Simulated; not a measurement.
# AlInSb2: a line through a two-coordinate scan

Aim: follow the energy of AlInSb2 (P-4m2, No. 115; 4 atoms in the cell) along one coordinate, lattice constant c, with the other held at lattice constant a (and b) = 4.425 Å.

Program: an electronic-structure code. Level of theory: DFT PBE, scalar-relativistic, plane waves, PAW. These are calculated values, not measurements.

1 further run of the same task is left out (set aside as unsound or not needed).

## (1) The starting structure

It takes space group P-4m2 (No. 115, tetragonal). The conventional cell has a = 4.538 Å, b = 4.538 Å, c = 6.431 Å, α = 90.00°, β = 90.00°, γ = 90.00°. Al (site symmetry -4m2) is surrounded by 4 Sb at 2.72 Å. In (site symmetry -4m2) has 4 Sb at 2.85 Å as nearest neighbours. Around Sb (site symmetry 2mm) lie 2 Al at 2.72 Å and 2 In at 2.85 Å.

Coordinates:

```cif
data_structure
_symmetry_space_group_name_H-M 'P 1'
_symmetry_Int_Tables_number 1
_cell_length_a 4.5383
_cell_length_b 4.5383
_cell_length_c 6.4307
_cell_angle_alpha 90.000
_cell_angle_beta 90.000
_cell_angle_gamma 90.000
_cell_volume 132.45
loop_
_atom_site_label
_atom_site_type_symbol
_atom_site_fract_x
_atom_site_fract_y
_atom_site_fract_z
_atom_site_occupancy
Al1 Al 0.00000 0.00000 0.00000 1
In1 In 0.50000 0.50000 0.50000 1
Sb1 Sb 0.00000 0.50000 0.23239 1
Sb2 Sb 0.50000 0.00000 0.76761 1
```

It goes back to an entry of the Materials Project, which need not be the stable form.

This cell was relaxed beforehand with the same method: volume 33.11 Å³/atom, gap on the mesh 0.27 eV.

## (2) The scan

The energy is mapped over the lattice constants a and c of the conventional cell.

First coordinate, lattice constant a (and b): 5 values from 4.311 to 4.765 Å. Second coordinate, lattice constant c: 5 values from 5.659 to 7.202 Å.

Nothing else is relaxed (fractional coordinates fixed). Energies count from the relaxed crystal. Points are written as (first, second).

## (3) Point (4.425 Å, 5.659 Å)

input.yaml

```yaml
crystal:
  lattice:
    - [4.4249, 0.0, 0.0]
    - [0.0, 4.4249, 0.0]
    - [0.0, 0.0, 5.659]
  atoms:
    - { symbol: Al, position: [0.0, 0.0, 0.0] }
    - { symbol: In, position: [0.5, 0.5, 0.5] }
    - { symbol: Sb, position: [0.0, 0.5, 0.2323865169] }
    - { symbol: Sb, position: [0.5, 0.0, 0.7676134831] }
basis:
  ecutwfc: 420
kpoints:
  mp_grid: { grid: [8, 8, 6] }
hamiltonian:
  xc: pbe
scf:
  occupations: { method: gaussian, width: 0.03 }
output:
  forces: true
  stress: true
  eigenvalues: true
```

Launch:

```console
$ dft run input.yaml --threads 1 --pin off --max-ram 2048MiB --backend cpu --events-out ev --progress --plain --runs-dir out
```

Standard output, cut to the lines that bear on the results:

```text
Warning: RAYON_NUM_THREADS=1 ignored (pool sized by the plan → 1); use --threads N
[...]
Pseudopotentials: kind: paw
Pseudopotential: Al, paw, valence charge 3, recommended cutoff 420 eV (normal), Al.paw
Pseudopotential: In, paw, valence charge 13, recommended cutoff 420 eV (normal), In.paw
Pseudopotential: Sb, paw, valence charge 15, recommended cutoff 420 eV (normal), Sb.paw
Functional definition: PBE
[...]
Crystal: 4 atoms, lattice volume = 110.802 Å³
Basis set: ecut = 420 eV, 2155 PW (Γ), exchange–correlation on 60×60×80 points (8 copies of the dense FFT grid, shifted against one another)
Bands: 28, of which v1, the nominal top of the filled ones, is band 23 counted from 1 (22 counted from 0)
Symmetry: 8 space group operations
Space group: P-4m2 (ITA 115), of the structure as read, at distance tolerance 4.8e-5 Å
k-points: 60 of 384 (time reversal used)
[...]
SCF iter   1: F=—  HF=-19104.174847 eV  |F-HF|=—  |Δ(HF+E_count)|=         —  Δρ=1.42e-3  dr2=4.40e-3  ethr=1.77e-3  ⟨swp⟩=8.0  Hψ=8583  notcnv=0
[...]
SCF iter   7: F=-19104.172082 eV  HF=-19104.172082 eV  |F-HF|=6.17e-9  |Δ(HF+E_count)|=   1.02e-7  Δρ=4.51e-6  dr2=1.83e-8  ethr=2.17e-10  ⟨swp⟩=6.8  Hψ=7273  notcnv=0
[...]
SCF converged after 7 iterations
Free energy (F): -19104.172082 eV
[...]
E sigma→0 (E₀):  -19104.172082 eV
Fermi energy:    8.705173 eV
[...]
--- Forces (eV/Å), atoms counted from 1 ---
  atom   1  Al    -0.00000000     0.00000000     0.00000000
  atom   2  In    -0.00000000     0.00000000     0.00000000
  atom   3  Sb     0.00000000    -0.00000000    -0.30303398
  atom   4  Sb     0.00000000    -0.00000000     0.30303398
[...]
--- Stress (GPa, compression-positive) ---
       10.553558       0.000000       0.000000
        0.000000      10.553558       0.000000
        0.000000       0.000000      12.411823
  P = ⅓ Tr σ = 11.1730 GPa (111.730 kbar)
--- Band table (eV; the first three rows and the last of 60) ---
  k-point 0: bands = ["-20.1063", "-20.1015", "-20.0987", "-20.0987", "-20.0685", "-20.0683", "-20.0683", "-20.0622", "-20.0569", "-20.0533", "-6.3465", "-6.2434", "-6.2434", "-6.1721", "-6.1404", "-3.0614", "-0.3580", "2.6287", "5.4137", "5.4137", "8.3455", "8.3575", "8.3575", "9.2108", [...]
[...]
```

Wall time 7.7 s (1 thread of Intel Xeon 6975P-C (Granite Rapids), shared host); peak memory 0.46 GiB.

On the map this point reads 177 meV/atom.

## (4) The run at (4.425 Å, 6.045 Å)

Edit input.yaml of step 3 so:

```diff
@@ -4,3 +4,3 @@
     - [0.0, 4.4249, 0.0]
-    - [0.0, 0.0, 5.659]
+    - [0.0, 0.0, 6.0449]
   atoms:
```

Launch:

```console
$ dft run input.yaml --threads 1 --pin off --max-ram 2048MiB --backend cpu --events-out ev --progress --plain --runs-dir out
```

Standard output, cut to the lines that bear on the results:

```text
Warning: RAYON_NUM_THREADS=1 ignored (pool sized by the plan → 1); use --threads N
[...]
Pseudopotentials: kind: paw
Pseudopotential: Al, paw, valence charge 3, recommended cutoff 420 eV (normal), Al.paw
Pseudopotential: In, paw, valence charge 13, recommended cutoff 420 eV (normal), In.paw
Pseudopotential: Sb, paw, valence charge 15, recommended cutoff 420 eV (normal), Sb.paw
Functional definition: PBE
[...]
Crystal: 4 atoms, lattice volume = 118.358 Å³
Basis set: ecut = 420 eV, 2349 PW (Γ), exchange–correlation on 60×60×90 points (8 copies of the dense FFT grid, shifted against one another)
Bands: 28, of which v1, the nominal top of the filled ones, is band 23 counted from 1 (22 counted from 0)
Symmetry: 8 space group operations
Space group: P-4m2 (ITA 115), of the structure as read, at distance tolerance 4.9e-5 Å
k-points: 60 of 384 (time reversal used)
[...]
SCF iter   1: F=—  HF=-19104.628381 eV  |F-HF|=—  |Δ(HF+E_count)|=         —  Δρ=1.62e-3  dr2=6.49e-3  ethr=1.77e-3  ⟨swp⟩=8.0  Hψ=8407  notcnv=0
[...]
SCF iter   7: F=-19104.625004 eV  HF=-19104.625004 eV  |F-HF|=5.70e-9  |Δ(HF+E_count)|=   1.31e-7  Δρ=5.50e-6  dr2=2.80e-8  ethr=2.17e-10  ⟨swp⟩=6.4  Hψ=7600  notcnv=0
[...]
SCF converged after 7 iterations
Free energy (F): -19104.625004 eV
[...]
E sigma→0 (E₀):  -19104.625004 eV
Fermi energy:    8.053281 eV
[...]
--- Forces (eV/Å), atoms counted from 1 ---
  atom   1  Al    -0.00000000     0.00000000     0.00000000
  atom   2  In    -0.00000000     0.00000000     0.00000000
  atom   3  Sb     0.00000000    -0.00000000    -0.11137680
  atom   4  Sb     0.00000000    -0.00000000     0.11137680
[...]
--- Stress (GPa, compression-positive) ---
        5.893918       0.000000       0.000000
        0.000000       5.893918       0.000000
        0.000000       0.000000       6.866867
  P = ⅓ Tr σ = 6.2182 GPa (62.182 kbar)
--- Band table (eV; the first three rows and the last of 60) ---
[... band rows left out ...]
[...]
```

It took 8.3 s on 1 thread of Intel Xeon 6975P-C (Granite Rapids), shared host; peak memory 0.48 GiB.

On the map this point reads 64 meV/atom.

## (5) Point (4.425 Å, 6.431 Å)

Edit input.yaml of step 4 so:

```diff
@@ -4,3 +4,3 @@
     - [0.0, 4.4249, 0.0]
-    - [0.0, 0.0, 6.0449]
+    - [0.0, 0.0, 6.4307107337]
   atoms:
```

Launch:

```console
$ dft run input.yaml --threads 1 --pin off --max-ram 2048MiB --backend cpu --events-out ev --progress --plain --runs-dir out
```

Standard output, cut to the lines that bear on the results:

```text
Warning: RAYON_NUM_THREADS=1 ignored (pool sized by the plan → 1); use --threads N
[...]
Pseudopotentials: kind: paw
Pseudopotential: Al, paw, valence charge 3, recommended cutoff 420 eV (normal), Al.paw
Pseudopotential: In, paw, valence charge 13, recommended cutoff 420 eV (normal), In.paw
Pseudopotential: Sb, paw, valence charge 15, recommended cutoff 420 eV (normal), Sb.paw
Functional definition: PBE
[...]
Crystal: 4 atoms, lattice volume = 125.912 Å³
Basis set: ecut = 420 eV, 2469 PW (Γ), exchange–correlation on 60×60×90 points (8 copies of the dense FFT grid, shifted against one another)
Bands: 28, of which v1, the nominal top of the filled ones, is band 23 counted from 1 (22 counted from 0)
Symmetry: 8 space group operations
Space group: P-4m2 (ITA 115), of the structure as read, at distance tolerance 5.0e-5 Å
k-points: 60 of 384 (time reversal used)
[...]
SCF iter   1: F=—  HF=-19104.831990 eV  |F-HF|=—  |Δ(HF+E_count)|=         —  Δρ=1.69e-3  dr2=7.20e-3  ethr=1.77e-3  ⟨swp⟩=7.7  Hψ=8143  notcnv=0
[...]
SCF iter   7: F=-19104.828070 eV  HF=-19104.828070 eV  |F-HF|=1.41e-8  |Δ(HF+E_count)|=   2.57e-7  Δρ=7.80e-6  dr2=5.48e-8  ethr=2.17e-10  ⟨swp⟩=4.0  Hψ=7391  notcnv=0
[...]
SCF converged after 7 iterations
Free energy (F): -19104.828070 eV
[...]
E sigma→0 (E₀):  -19104.828070 eV
Fermi energy:    7.194442 eV
[...]
--- Forces (eV/Å), atoms counted from 1 ---
  atom   1  Al    -0.00000000     0.00000000     0.00000000
  atom   2  In    -0.00000000     0.00000000     0.00000000
  atom   3  Sb     0.00000000     0.00000000    -0.00248040
  atom   4  Sb     0.00000000     0.00000000     0.00248040
[...]
--- Stress (GPa, compression-positive) ---
        2.730469       0.000000      -0.000000
        0.000000       2.730469       0.000000
       -0.000000       0.000000       1.849426
  P = ⅓ Tr σ = 2.4368 GPa (24.368 kbar)
--- Band table (eV; the first three rows and the last of 60) ---
[... band rows left out ...]
[...]
```

Run time: 8.8 s. Hardware: 1 thread of Intel Xeon 6975P-C (Granite Rapids), shared host; peak memory 0.5 GiB.

On the map this point reads 13 meV/atom.

## (6) The run at (4.425 Å, 6.817 Å)

Edit input.yaml of step 5 so:

```diff
@@ -4,3 +4,3 @@
     - [0.0, 4.4249, 0.0]
-    - [0.0, 0.0, 6.4307107337]
+    - [0.0, 0.0, 6.8166]
   atoms:
```

Launch:

```console
$ dft run input.yaml --threads 1 --pin off --max-ram 2048MiB --backend cpu --events-out ev --progress --plain --runs-dir out
```

Standard output, cut to the lines that bear on the results:

```text
Warning: RAYON_NUM_THREADS=1 ignored (pool sized by the plan → 1); use --threads N
[...]
Pseudopotentials: kind: paw
Pseudopotential: Al, paw, valence charge 3, recommended cutoff 420 eV (normal), Al.paw
Pseudopotential: In, paw, valence charge 13, recommended cutoff 420 eV (normal), In.paw
Pseudopotential: Sb, paw, valence charge 15, recommended cutoff 420 eV (normal), Sb.paw
Functional definition: PBE
[...]
Crystal: 4 atoms, lattice volume = 133.467 Å³
Basis set: ecut = 420 eV, 2623 PW (Γ), exchange–correlation on 60×60×96 points (8 copies of the dense FFT grid, shifted against one another)
Bands: 28, of which v1, the nominal top of the filled ones, is band 23 counted from 1 (22 counted from 0)
Symmetry: 8 space group operations
Space group: P-4m2 (ITA 115), of the structure as read, at distance tolerance 5.1e-5 Å
k-points: 60 of 384 (time reversal used)
[...]
SCF iter   1: F=—  HF=-19104.813971 eV  |F-HF|=—  |Δ(HF+E_count)|=         —  Δρ=1.49e-3  dr2=6.04e-3  ethr=1.77e-3  ⟨swp⟩=7.7  Hψ=8040  notcnv=0
[...]
SCF iter   7: F=-19104.810259 eV  HF=-19104.810259 eV  |F-HF|=6.88e-8  |Δ(HF+E_count)|=   4.66e-7  Δρ=3.80e-6  dr2=2.42e-8  ethr=2.17e-10  ⟨swp⟩=7.8  Hψ=7984  notcnv=0
[...]
SCF converged after 7 iterations
Free energy (F): -19104.810259 eV
[...]
E sigma→0 (E₀):  -19104.810192 eV
Entropy (-TS):   -0.000133 eV (-0.033 meV/atom)
Fermi energy:    6.366950 eV
[...]
--- Forces (eV/Å), atoms counted from 1 ---
  atom   1  Al     0.00000000     0.00000000     0.00000000
  atom   2  In    -0.00000000     0.00000000     0.00000000
  atom   3  Sb     0.00000000     0.00000000     0.04039317
  atom   4  Sb     0.00000000     0.00000000    -0.04039317
[...]
--- Stress (GPa, compression-positive) ---
        0.695929       0.000000      -0.000000
        0.000000       0.695929       0.000000
       -0.000000       0.000000      -2.452935
  P = ⅓ Tr σ = -0.3537 GPa (-3.537 kbar)
--- Band table (eV; the first three rows and the last of 60) ---
[... band rows left out ...]
[...]
```

Run time: 8.7 s. Hardware: 1 thread of Intel Xeon 6975P-C (Granite Rapids), shared host; peak memory 0.5 GiB.

Energy on the map's scale: 18 meV/atom.

## (7) Grid point (4.425 Å, 7.202 Å)

Edit input.yaml of step 6 so:

```diff
@@ -4,3 +4,3 @@
     - [0.0, 4.4249, 0.0]
-    - [0.0, 0.0, 6.8166]
+    - [0.0, 0.0, 7.2024]
   atoms:
```

Launch:

```console
$ dft run input.yaml --threads 1 --pin off --max-ram 2048MiB --backend cpu --events-out ev --progress --plain --runs-dir out
```

Standard output, cut to the lines that bear on the results:

```text
Warning: RAYON_NUM_THREADS=1 ignored (pool sized by the plan → 1); use --threads N
[...]
Pseudopotentials: kind: paw
Pseudopotential: Al, paw, valence charge 3, recommended cutoff 420 eV (normal), Al.paw
Pseudopotential: In, paw, valence charge 13, recommended cutoff 420 eV (normal), In.paw
Pseudopotential: Sb, paw, valence charge 15, recommended cutoff 420 eV (normal), Sb.paw
Functional definition: PBE
[...]
Crystal: 4 atoms, lattice volume = 141.021 Å³
Basis set: ecut = 420 eV, 2777 PW (Γ), exchange–correlation on 60×60×100 points (8 copies of the dense FFT grid, shifted against one another)
Bands: 28, of which v1, the nominal top of the filled ones, is band 23 counted from 1 (22 counted from 0)
Symmetry: 8 space group operations
Space group: P-4m2 (ITA 115), of the structure as read, at distance tolerance 5.2e-5 Å
k-points: 60 of 384 (time reversal used)
[...]
SCF iter   1: F=—  HF=-19104.612270 eV  |F-HF|=—  |Δ(HF+E_count)|=         —  Δρ=1.23e-3  dr2=3.90e-3  ethr=1.77e-3  ⟨swp⟩=7.5  Hψ=7951  notcnv=0
[...]
SCF iter   8: F=-19104.609759 eV  HF=-19104.609759 eV  |F-HF|=5.64e-9  |Δ(HF+E_count)|=   1.57e-7  Δρ=3.56e-6  dr2=4.33e-8  ethr=2.17e-10  ⟨swp⟩=9.5  Hψ=7526  notcnv=0
[...]
SCF converged after 8 iterations
Free energy (F): -19104.609759 eV
[...]
E sigma→0 (E₀):  -19104.609631 eV
Entropy (-TS):   -0.000255 eV (-0.064 meV/atom)
Fermi energy:    5.850819 eV
[...]
--- Forces (eV/Å), atoms counted from 1 ---
  atom   1  Al    -0.00000000     0.00000000     0.00000000
  atom   2  In    -0.00000000     0.00000000     0.00000000
  atom   3  Sb     0.00000000    -0.00000000     0.02179177
  atom   4  Sb     0.00000000    -0.00000000    -0.02179177
[...]
--- Stress (GPa, compression-positive) ---
       -0.560509       0.000000       0.000000
        0.000000      -0.560509      -0.000000
        0.000000      -0.000000      -5.905769
  P = ⅓ Tr σ = -2.3423 GPa (-23.423 kbar)
--- Band table (eV; the first three rows and the last of 60) ---
[... band rows left out ...]
[...]
```

It took 10 s on 1 thread of Intel Xeon 6975P-C (Granite Rapids), shared host; peak memory 0.51 GiB.

Energy on the map's scale: 68 meV/atom.

## (8) A run with other settings

Edit input.yaml of step 7 so:

```diff
@@ -13,3 +13,3 @@
 kpoints:
-  mp_grid: { grid: [8, 8, 6] }
+  mp_grid: { grid: [8, 8, 6], kspacing: 0.3 }
 hamiltonian:
@@ -18,5 +18,6 @@
   occupations: { method: gaussian, width: 0.03 }
+  max_iter: 60
 output:
   forces: true
+  eigenvalues: true
   stress: true
-  eigenvalues: true
```

Launch:

```console
$ dft run input.yaml --threads 1 --pin off --max-ram 2048MiB --backend cpu --events-out ev --progress --plain --runs-dir out
```

Standard output:

```text
Error: invalid value for `kpoints.mp_grid.kspacing`: mutually exclusive with `grid` — set one or the other
```

Wall time 0.06 s (1 thread of Intel Xeon 6975P-C (Granite Rapids), shared host); peak memory 0.088 GiB.

## (9) Diagnosis

The program refused the input before any cycle. The line that matters: «invalid value for `kpoints.mp_grid.kspacing`: mutually exclusive with `grid` — set one or the other»

Look at the input: kpoints.mp_grid.kspacing is 0.3. The mesh can't be built from what was typed.

Remedy: delete kpoints.mp_grid.kspacing.

## (10) Results

| lattice constant c (Å) | step | energy (meV/atom) | slope (meV/atom per Å) | pressure (GPa) | band gap on the k-mesh (eV) | largest force on an atom (eV/Å) |
| --- | --- | --- | --- | --- | --- | --- |
| 5.659 | 3 | 177 | −379 | 11.2 | 0.69 | 0.30 |
| 6.045 | 4 | 64 | −210 | 6.2 | 0.94 | 0.11 |
| 6.431 | 5 | 13 | −57 | 2.4 | 0.55 | 0.00 |
| 6.817 | 6 | 18 | 75 | −0.4 | 0.00 | 0.04 |
| 7.202 | 7 | 68 | 180 | −2.3 | 0.00 | 0.02 |

Energies count from the relaxed crystal. Slopes come from the forces (and the stress, where the cell changes), not from differences of energies.

```tsv
run	outcome
step 8, run with kspacing 0.3 (against step 7)	refused
```

What this shows: The lowest point of the line is at 6.431 Å, 13 meV/atom from the zero. A fit to energies and slopes at the lowest point and its two neighbours puts the minimum at 6.5870 Å, with a curvature of about 350 meV/atom per Å². The highest point computed, at 5.659 Å, lies 164 meV/atom above the lowest. The gap on the mesh reads zero on part of the line; semilocal functionals close small gaps early. This is one cut through a surface in two coordinates; the map's lowest point lies off it. The gap on the mesh closes on part of the grid. These runs have no spin-orbit coupling; with Sb it would split and shift bands.
